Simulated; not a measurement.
**AlCu₃: a line through an energy map**

One line of a two-coordinate grid on AlCu₃ (Fm-3m, No. 225; 4 atoms in the cell): length along [111] over the lengths across it is varied, at volume per atom = 13.03 Å³.

Method: DFT PBE, scalar-relativistic, plane waves, PAW.

17 further runs of the same task are left out: 17 set aside as unsound or not needed. Runs told in other sessions of the task aren't counted.

## 1. The starting structure

The structure is cubic, space group Fm-3m (No. 225). Conventional cell: a = 5.853 Å, b = 5.853 Å, c = 5.853 Å, α = 90.00°, β = 90.00°, γ = 90.00°. Around Al (site symmetry m-3m) lie 8 Cu at 2.53 Å. Around Cu (site symmetry m-3m) lie 8 Cu at 2.53 Å. Cu (site symmetry -43m) is surrounded by 4 Al at 2.53 Å and 4 Cu at 2.53 Å.

As a file:

```xyz
4
Lattice="0.0000 2.9266 2.9266 2.9266 0.0000 2.9266 2.9266 2.9266 0.0000" Properties=species:S:1:pos:R:3 pbc="T T T"
Al    0.0000    0.0000    0.0000
Cu    2.9266    2.9266    2.9266
Cu    1.4633    1.4633    1.4633
Cu    4.3899    4.3899    4.3899
```

It goes back to an entry of the Materials Project, which need not be the stable form.

It is the result of an earlier relaxation at this level (volume 12.53 Å³/atom; gap on the mesh: none (metal)).

## 2. The scan

The energy is mapped over volume and the cell's shape.

The axes are (1) volume per atom: 7 values from 11.03 to 14.04 Å³; (2) length along [111] over the lengths across it, relative to the cubic cell: 7 values from 0.834 to 1.200.

Nothing else is relaxed (fractional coordinates fixed). Energies count from the relaxed crystal. Points are written as (first, second).

## 3. Grid point (13.03 Å³, 0.834)

Input file input.yaml:

```yaml
crystal:
  lattice:
    - [-0.3494985662, 2.8010293739, 2.8010293739]
    - [2.8010293739, -0.3494985662, 2.8010293739]
    - [2.8010293739, 2.8010293739, -0.3494985662]
  atoms:
    - { symbol: Al, position: [0.0, 0.0, 0.0] }
    - { symbol: Cu, position: [0.5, 0.5, 0.5] }
    - { symbol: Cu, position: [0.25, 0.25, 0.25] }
    - { symbol: Cu, position: [0.75, 0.75, 0.75] }
basis:
  ecutwfc: 520.0
kpoints:
  mp_grid: { grid: [14, 14, 14] }
hamiltonian:
  xc: pbe
  pseudopotentials: { kind: paw, paw: { folder: soft_1 } }
scf:
  occupations: { method: gaussian, width: 0.15 }
output:
  forces: true
  stress: true
  eigenvalues: true
```

On the command line:

```
$ dft run input.yaml --threads 2 --pin off --max-ram 4096MiB --backend cpu --events-out ev --progress --plain --runs-dir out
```

Log, shortened:

```text
Warning: RAYON_NUM_THREADS=2 ignored (pool sized by the plan → 2); use --threads N
[...]
Pseudopotentials: kind: paw
Pseudopotential: Al, paw, valence charge 3, recommended cutoff 420 eV (normal), <dir>
Pseudopotential: Cu, paw, valence charge 19, recommended cutoff 420 eV (normal), <dir>
Functional definition: PBE
[...]
Crystal: 4 atoms, lattice volume = 52.136 Å³
Basis set: ecut = 520 eV, 1391 PW (Γ), exchange–correlation on 60×60×60 points (8 copies of the dense FFT grid, shifted against one another)
Bands: 36, of which v1, the nominal top of the filled ones, is band 30 counted from 1 (29 counted from 0)
Symmetry: 12 space group operations
Space group: R-3m (ITA 166), of the structure as read, at distance tolerance 3.7e-5 Å
k-points: 288 of 2744
[...]
SCF iter   1: F=—  HF=-20416.901587 eV  |F-HF|=—  |Δ(HF+E_count)|=         —  Δρ=2.75e-1  dr2=2.63e1  ethr=3.10e-3  ⟨swp⟩=4.9  Hψ=34588  notcnv=0
[...]
SCF iter  12: F=-20412.867085 eV  HF=-20412.867085 eV  |F-HF|=1.81e-9  |Δ(HF+E_count)|=   1.98e-8  Δρ=2.26e-6  dr2=1.57e-9  ethr=1.93e-11  ⟨swp⟩=3.2  Hψ=28854  notcnv=0
[...]
SCF converged after 12 iterations
Free energy (F): -20412.867085 eV
[...]
E sigma→0 (E₀):  -20412.860613 eV
Entropy (-TS):   -0.012944 eV (-3.236 meV/atom)
Fermi energy:    13.740621 eV
[...]
--- Forces (eV/Å), atoms counted from 1 ---
  atom   1  Al     0.00000000    -0.00000000    -0.00000000
  atom   2  Cu     0.00000000     0.00000000     0.00000000
  atom   3  Cu    -0.06129084    -0.06129084    -0.06129084
  atom   4  Cu     0.06129084     0.06129084     0.06129084
[...]
--- Stress (GPa, compression-positive) ---
        1.812414      16.110276      16.110276
       16.110276       1.812414      16.110276
       16.110276      16.110276       1.812414
  P = ⅓ Tr σ = 1.8124 GPa (18.124 kbar)
--- Band table (eV; the first three rows and the last of 288) ---
[...]
```

It took 12 s on 2 threads of Intel Xeon 6975P-C (Granite Rapids), shared host; peak memory 0.78 GiB.

That is 219 meV/atom from the zero.

## 4. Grid point (13.03 Å³, 0.886)

input.yaml: that of step 3 with these lines changed.

```diff
@@ -2,5 +2,5 @@
   lattice:
-    - [-0.3494985662, 2.8010293739, 2.8010293739]
-    - [2.8010293739, -0.3494985662, 2.8010293739]
-    - [2.8010293739, 2.8010293739, -0.3494985662]
+    - [-0.2352675305, 2.8522328696, 2.8522328696]
+    - [2.8522328696, -0.2352675305, 2.8522328696]
+    - [2.8522328696, 2.8522328696, -0.2352675305]
   atoms:
```

On the command line:

```
$ dft run input.yaml --threads 2 --pin off --max-ram 4096MiB --backend cpu --events-out ev --progress --plain --runs-dir out
```

Log, shortened:

```text
Warning: RAYON_NUM_THREADS=2 ignored (pool sized by the plan → 2); use --threads N
[...]
[... 4 set-up lines as earlier in the session ...]
[...]
Crystal: 4 atoms, lattice volume = 52.136 Å³
Basis set: ecut = 520 eV, 1391 PW (Γ), exchange–correlation on 64×64×64 points (8 copies of the dense FFT grid, shifted against one another)
Bands: 36, of which v1, the nominal top of the filled ones, is band 30 counted from 1 (29 counted from 0)
[... 2 set-up lines as earlier in the session ...]
k-points: 288 of 2744
[...]
SCF iter   1: F=—  HF=-20417.449080 eV  |F-HF|=—  |Δ(HF+E_count)|=         —  Δρ=2.77e-1  dr2=2.66e1  ethr=3.10e-3  ⟨swp⟩=4.7  Hψ=34492  notcnv=0  defer=1
[...]
SCF iter  12: F=-20413.368307 eV  HF=-20413.368307 eV  |F-HF|=1.49e-9  |Δ(HF+E_count)|=   1.47e-8  Δρ=2.15e-6  dr2=1.42e-9  ethr=1.27e-11  ⟨swp⟩=3.1  Hψ=28822  notcnv=0
[...]
SCF converged after 12 iterations
Free energy (F): -20413.368307 eV
[...]
E sigma→0 (E₀):  -20413.361792 eV
Entropy (-TS):   -0.013030 eV (-3.258 meV/atom)
Fermi energy:    13.715077 eV
[...]
--- Forces (eV/Å), atoms counted from 1 ---
  atom   1  Al     0.00000000     0.00000000     0.00000000
  atom   2  Cu     0.00000000     0.00000000     0.00000000
  atom   3  Cu    -0.02946921    -0.02946921    -0.02946921
  atom   4  Cu     0.02946921     0.02946921     0.02946921
[...]
--- Stress (GPa, compression-positive) ---
       -2.005549       9.509617       9.509617
        9.509617      -2.005549       9.509617
        9.509617       9.509617      -2.005549
  P = ⅓ Tr σ = -2.0055 GPa (-20.055 kbar)
--- Band table (eV; the first three rows and the last of 288) ---
[...]
```

Run time: 12 s. Hardware: 2 threads of Intel Xeon 6975P-C (Granite Rapids), shared host; peak memory 0.78 GiB.

On the map this point reads 93 meV/atom.

## 5. Point (13.03 Å³, 0.941)

input.yaml: that of step 4 with these lines changed.

```diff
@@ -2,5 +2,5 @@
   lattice:
-    - [-0.2352675305, 2.8522328696, 2.8522328696]
-    - [2.8522328696, -0.2352675305, 2.8522328696]
-    - [2.8522328696, 2.8522328696, -0.2352675305]
+    - [-0.1188086375, 2.9068782255, 2.9068782255]
+    - [2.9068782255, -0.1188086375, 2.9068782255]
+    - [2.9068782255, 2.9068782255, -0.1188086375]
   atoms:
```

On the command line:

```
$ dft run input.yaml --threads 2 --pin off --max-ram 4096MiB --backend cpu --events-out ev --progress --plain --runs-dir out
```

Log, shortened:

```text
[...]
SCF converged after 11 iterations
Free energy (F): -20413.633901 eV
[...]
E sigma→0 (E₀):  -20413.627557 eV
Entropy (-TS):   -0.012688 eV (-3.172 meV/atom)
Fermi energy:    13.699379 eV
[...]
--- Forces (eV/Å), atoms counted from 1 ---
  atom   1  Al     0.00000000    -0.00000000     0.00000000
  atom   2  Cu    -0.00000000    -0.00000000     0.00000000
  atom   3  Cu    -0.00951077    -0.00951077    -0.00951077
  atom   4  Cu     0.00951077     0.00951077     0.00951077
[...]
--- Stress (GPa, compression-positive) ---
       -4.074361       4.151484       4.151484
        4.151484      -4.074361       4.151484
        4.151484       4.151484      -4.074361
  P = ⅓ Tr σ = -4.0744 GPa (-40.744 kbar)
--- Band table (eV; the first three rows and the last of 288) ---
[...]
```

Wall time 11 s (2 threads of Intel Xeon 6975P-C (Granite Rapids), shared host); peak memory 0.79 GiB.

That is 27 meV/atom from the zero.

## 6. Grid point (13.03 Å³, 1.062)

input.yaml: that of step 5 with these lines changed.

```diff
@@ -2,5 +2,5 @@
   lattice:
-    - [-0.1188086375, 2.9068782255, 2.9068782255]
-    - [2.9068782255, -0.1188086375, 2.9068782255]
-    - [2.9068782255, 2.9068782255, -0.1188086375]
+    - [0.1210732916, 3.0268322888, 3.0268322888]
+    - [3.0268322888, 0.1210732916, 3.0268322888]
+    - [3.0268322888, 3.0268322888, 0.1210732916]
   atoms:
```

On the command line:

```
$ dft run input.yaml --threads 2 --pin off --max-ram 4096MiB --backend cpu --events-out ev --progress --plain --runs-dir out
```

Log, shortened:

```text
Warning: RAYON_NUM_THREADS=2 ignored (pool sized by the plan → 2); use --threads N
[...]
[... 4 set-up lines as earlier in the session ...]
[...]
Crystal: 4 atoms, lattice volume = 52.136 Å³
Basis set: ecut = 520 eV, 1399 PW (Γ), exchange–correlation on 64×64×64 points (8 copies of the dense FFT grid, shifted against one another)
Bands: 36, of which v1, the nominal top of the filled ones, is band 30 counted from 1 (29 counted from 0)
[... 2 set-up lines as earlier in the session ...]
k-points: 288 of 2744
[...]
SCF iter   1: F=—  HF=-20417.750123 eV  |F-HF|=—  |Δ(HF+E_count)|=         —  Δρ=2.78e-1  dr2=2.67e1  ethr=3.10e-3  ⟨swp⟩=4.6  Hψ=34429  notcnv=0  defer=1
[...]
SCF iter  11: F=-20413.648567 eV  HF=-20413.648567 eV  |F-HF|=1.26e-8  |Δ(HF+E_count)|=   7.65e-9  Δρ=4.53e-6  dr2=6.20e-9  ethr=2.45e-11  ⟨swp⟩=3.0  Hψ=28824  notcnv=0
[...]
SCF converged after 11 iterations
Free energy (F): -20413.648567 eV
[...]
E sigma→0 (E₀):  -20413.642982 eV
Entropy (-TS):   -0.011170 eV (-2.793 meV/atom)
Fermi energy:    13.696738 eV
[...]
--- Forces (eV/Å), atoms counted from 1 ---
  atom   1  Al    -0.00000000     0.00000000     0.00000000
  atom   2  Cu    -0.00000000     0.00000000    -0.00000000
  atom   3  Cu     0.00494198     0.00494198     0.00494198
  atom   4  Cu    -0.00494198    -0.00494198    -0.00494198
[...]
--- Stress (GPa, compression-positive) ---
       -4.164395      -3.110939      -3.110939
       -3.110939      -4.164395      -3.110939
       -3.110939      -3.110939      -4.164395
  P = ⅓ Tr σ = -4.1644 GPa (-41.644 kbar)
--- Band table (eV; the first three rows and the last of 288) ---
[...]
```

Wall time 12 s (2 threads of Intel Xeon 6975P-C (Granite Rapids), shared host); peak memory 0.79 GiB.

Energy on the map's scale: 23 meV/atom.

## 7. Point (13.03 Å³, 1.129)

input.yaml: that of step 6 with these lines changed.

```diff
@@ -2,5 +2,5 @@
   lattice:
-    - [0.1210732916, 3.0268322888, 3.0268322888]
-    - [3.0268322888, 0.1210732916, 3.0268322888]
-    - [3.0268322888, 3.0268322888, 0.1210732916]
+    - [0.2448892426, 3.0924385753, 3.0924385753]
+    - [3.0924385753, 0.2448892426, 3.0924385753]
+    - [3.0924385753, 3.0924385753, 0.2448892426]
   atoms:
@@ -23 +23,5 @@
   eigenvalues: true
+  write_density: true
+  write_potential: true
+  elf: true
+  volumetric_format: npy
```

On the command line:

```
$ dft run input.yaml --threads 2 --pin off --max-ram 4096MiB --backend cpu --events-out ev --progress --plain --runs-dir out
```

Log:

```text
[... 37 lines left out ...]
SCF 1 converged in 12 iterations: F = -20413.477234 eV  dr2 = 1.59e-9
SCF converged after 12 iterations
Free energy (F): -20413.477234 eV
Harris-Foulkes:  -20413.477234 eV  (|F-HF|=1.43e-9)
Internal energy: -20413.464791 eV  (E = F + TS)
E sigma→0 (E₀):  -20413.471012 eV
Entropy (-TS):   -0.012443 eV (-3.111 meV/atom)
Fermi energy:    13.703487 eV
--- Per-component energies (eV) ---
  E_band       = -1245.856537
  E_kinetic    = 805.929795
  E_local      = -15680.637501  (includes V_loc(G=0)·N_el)
  E_nonlocal   = 2680.453213
  E_hartree    = 6736.776723
  E_xc         = -244.424029
  E_vxc        = -296.116117  (∫ρ·V_xc dr)
  E_paw        = -5914.960386  (= ΣΔE_a)
  E_vpaw       = -2229.046278  (= ΣTr[D̂ρ^β])
  E_aug_tail   = 0.001092  (compensation charges beyond the density's cutoff)
  E_ewald      = -8796.603698
  E_smearing   = -0.012443  (= −TS)
  E_closure    = 0.000000  (closes the sum)
  Σ components = -20413.477234   (vs F -20413.477234, Δ=0.00e0)
--- Forces (eV/Å), atoms counted from 1 ---
  atom   1  Al     0.00000000    -0.00000000     0.00000000
  atom   2  Cu     0.00000000     0.00000000    -0.00000000
  atom   3  Cu     0.00253478     0.00253478     0.00253478
  atom   4  Cu    -0.00253478    -0.00253478    -0.00253478
  max |Σ_I F_I| component: 0.00e0 eV/Å
--- Stress (GPa, compression-positive) ---
       -2.734652      -5.361860      -5.361860
       -5.361860      -2.734652      -5.361860
       -5.361860      -5.361860      -2.734652
  P = ⅓ Tr σ = -2.7347 GPa (-27.347 kbar)
--- Band table (eV; the first three rows and the last of 288) ---
  k-point 0: bands = ["-99.3550", "-99.3536", "-99.0361", "-56.7474", "-56.7474", "-56.7434", "-56.7434", "-56.6872", "-56.6789", "-56.4184", "-56.4184", "-56.3842", "3.6181", "9.2966", "9.3432", "9.3432", "9.4335", "9.4335", "10.0377", "10.0377", "10.2807", "10.9537", "11.1006", "11.1006", "11.1807", "11.1807", "11.3888", "11.3888", "15.7385", "16.2800", "17.8430", "17.8430", "17.8976", "17.8976", "18.9285", "20.1267"]
  k-point 1: bands = ["-99.3550", "-99.3536", "-99.0361", "-56.7476", "-56.7474", "-56.7434", "-56.7432", "-56.6871", "-56.6790", "-56.4184", "-56.4183", "-56.3842", "3.6890", "9.2582", "9.3287", "9.3716", "9.4338", "9.4822", "10.0377", "10.0544", "10.2645", "10.9360", "11.0440", "11.0466", "11.2000", "11.2217", "11.3735", "11.3806", "15.5509", "16.4671", "16.7636", "17.3249", "18.0512", "18.3899", "19.2561", "20.1029"]
  k-point 2: bands = ["-99.3549", "-99.3536", "-99.0361", "-56.7478", "-56.7474", "-56.7436", "-56.7429", "-56.6870", "-56.6793", "-56.4185", "-56.4182", "-56.3841", "3.9005", "9.2255", "9.3002", "9.3279", "9.5182", "9.5808", "10.0387", "10.0823", "10.2192", "10.8826", "10.8932", "10.9554", "11.2381", "11.2727", "11.3315", "11.3658", "15.2029", "15.3390", "16.8605", "17.1615", "17.7651", "18.4911", "19.0565", "19.7784"]
  k-point 287: bands = ["-99.3543", "-99.3542", "-99.0362", "-56.7468", "-56.7468", "-56.7442", "-56.7442", "-56.6829", "-56.6828", "-56.4182", "-56.4182", "-56.3847", "5.9424", "6.5709", "9.4461", "9.4461", "9.7834", "9.7834", "10.0259", "10.1111", "10.1111", "10.4433", "10.4433", "10.5928", "11.3183", "11.3183", "11.3898", "11.3898", "11.6033", "16.9496", "16.9496", "16.9829", "16.9829", "18.0481", "19.8029", "23.3481"]
```

Wall time 16 s (2 threads of Intel Xeon 6975P-C (Granite Rapids), shared host); peak memory 0.79 GiB.

The maps below are laid out on this run's own conventional cell (a, b, c = 4.027, 4.027, 11.137 Å).

Density in a lattice plane of the grid's cell (edges 4.03 and 11.14 Å, at 0.000 of the third edge), which holds Al and Cu.

Ten even steps from '0' (0.05 e/Å³) to '9' (79.50 e/Å³):
```
00000000
00000000
00000000
00000000
91000001
00000000
00000000
00000000
00000000
91000001
00000000
00000000
00000000
00000000
91000001
00000000
00000000
00000000
00000000
00000000
```
Columns run along the first of these edges and rows up along the second, over one cell in 8 and 20 even steps from the bottom left corner. Atoms in the plane (fractional): Al at (0.00, 0.00), Cu at (0.00, 0.50), Cu at (0.00, 0.25), Cu at (0.00, 0.75).

ELF in the same plane.

Ten even steps from '0' (0.09) to '9' (1.00):
```
02421242
44311134
11211121
10111110
81122211
10144410
01344431
01222221
00121210
81021201
00121210
01222221
01344431
10144410
81122211
10111110
11211121
44311134
02421242
90532350
```
Columns run along the first of these edges and rows up along the second, over one cell in 8 and 20 even steps from the bottom left corner. Atoms in the plane (fractional): Al at (0.00, 0.00), Cu at (0.00, 0.50), Cu at (0.00, 0.25), Cu at (0.00, 0.75).

Both are smooth fields of the valence electrons: close to the nuclei they are not physical.

Outside the cores ELF peaks at 0.58 on the Al–Cu line, 1.0 Å from Al; 0.56 beside Al, off the lines to its neighbours, 1.0 Å from Al.

That is 66 meV/atom from the zero.

## 8. Grid point (13.03 Å³, 1.200)

input.yaml: that of step 7 with these lines changed.

```diff
@@ -2,5 +2,5 @@
   lattice:
-    - [0.2448892426, 3.0924385753, 3.0924385753]
-    - [3.0924385753, 0.2448892426, 3.0924385753]
-    - [3.0924385753, 3.0924385753, 0.2448892426]
+    - [0.3713297082, 3.1618836275, 3.1618836275]
+    - [3.1618836275, 0.3713297082, 3.1618836275]
+    - [3.1618836275, 3.1618836275, 0.3713297082]
   atoms:
@@ -23,5 +23 @@
   eigenvalues: true
-  write_density: true
-  write_potential: true
-  elf: true
-  volumetric_format: npy
```

On the command line:

```
$ dft run input.yaml --threads 2 --pin off --max-ram 4096MiB --backend cpu --events-out ev --progress --plain --runs-dir out
```

Log, shortened:

```text
[...]
SCF converged after 12 iterations
Free energy (F): -20413.235409 eV
[...]
E sigma→0 (E₀):  -20413.229828 eV
Entropy (-TS):   -0.011164 eV (-2.791 meV/atom)
Fermi energy:    13.712605 eV
[...]
--- Forces (eV/Å), atoms counted from 1 ---
  atom   1  Al    -0.00000000     0.00000000     0.00000000
  atom   2  Cu    -0.00000000     0.00000000    -0.00000000
  atom   3  Cu    -0.00430912    -0.00430912    -0.00430912
  atom   4  Cu     0.00430912     0.00430912     0.00430912
[...]
--- Stress (GPa, compression-positive) ---
       -0.663007      -6.746699      -6.746699
       -6.746699      -0.663007      -6.746699
       -6.746699      -6.746699      -0.663007
  P = ⅓ Tr σ = -0.6630 GPa (-6.630 kbar)
--- Band table (eV; the first three rows and the last of 288) ---
[...]
```

It took 12 s on 2 threads of Intel Xeon 6975P-C (Granite Rapids), shared host; peak memory 0.79 GiB.

That is 127 meV/atom from the zero.

## 9. The line in numbers

```
length along [111] over the lengths across it, relative to the cubic cell  step  energy (meV/atom)  slope (meV/atom per unit)  pressure (GPa)  largest force on an atom (eV/Å)
                                                                    0.834     3                219                      −3144             1.8                            0.106
                                                                    0.886     4                 93                      −1747            −2.0                            0.051
                                                                    0.941     5                 27                       −718            −4.1                            0.016
                                                                    1.000     –                  7                          0            −4.7                            0.000
                                                                    1.062     6                 23                        476            −4.2                            0.009
                                                                    1.129     7                 66                        773            −2.7                            0.004
                                                                    1.200     8                127                        915            −0.7                            0.007
```

Energies count from the relaxed crystal. Rows without a step come from runs not printed here or follow by symmetry. Slopes come from the forces (and the stress, where the cell changes), not from differences of energies.

Of the points computed the energy is lowest at 1.000, 7 meV/atom from the zero. A fit to energies and slopes at the lowest point and its two neighbours puts the minimum at 1.0000, with a curvature of about 9500 meV/atom per (unit)². The highest point computed, at 0.834, lies 211 meV/atom above the lowest. This is one cut through a surface in two coordinates; the map's lowest point lies off it.
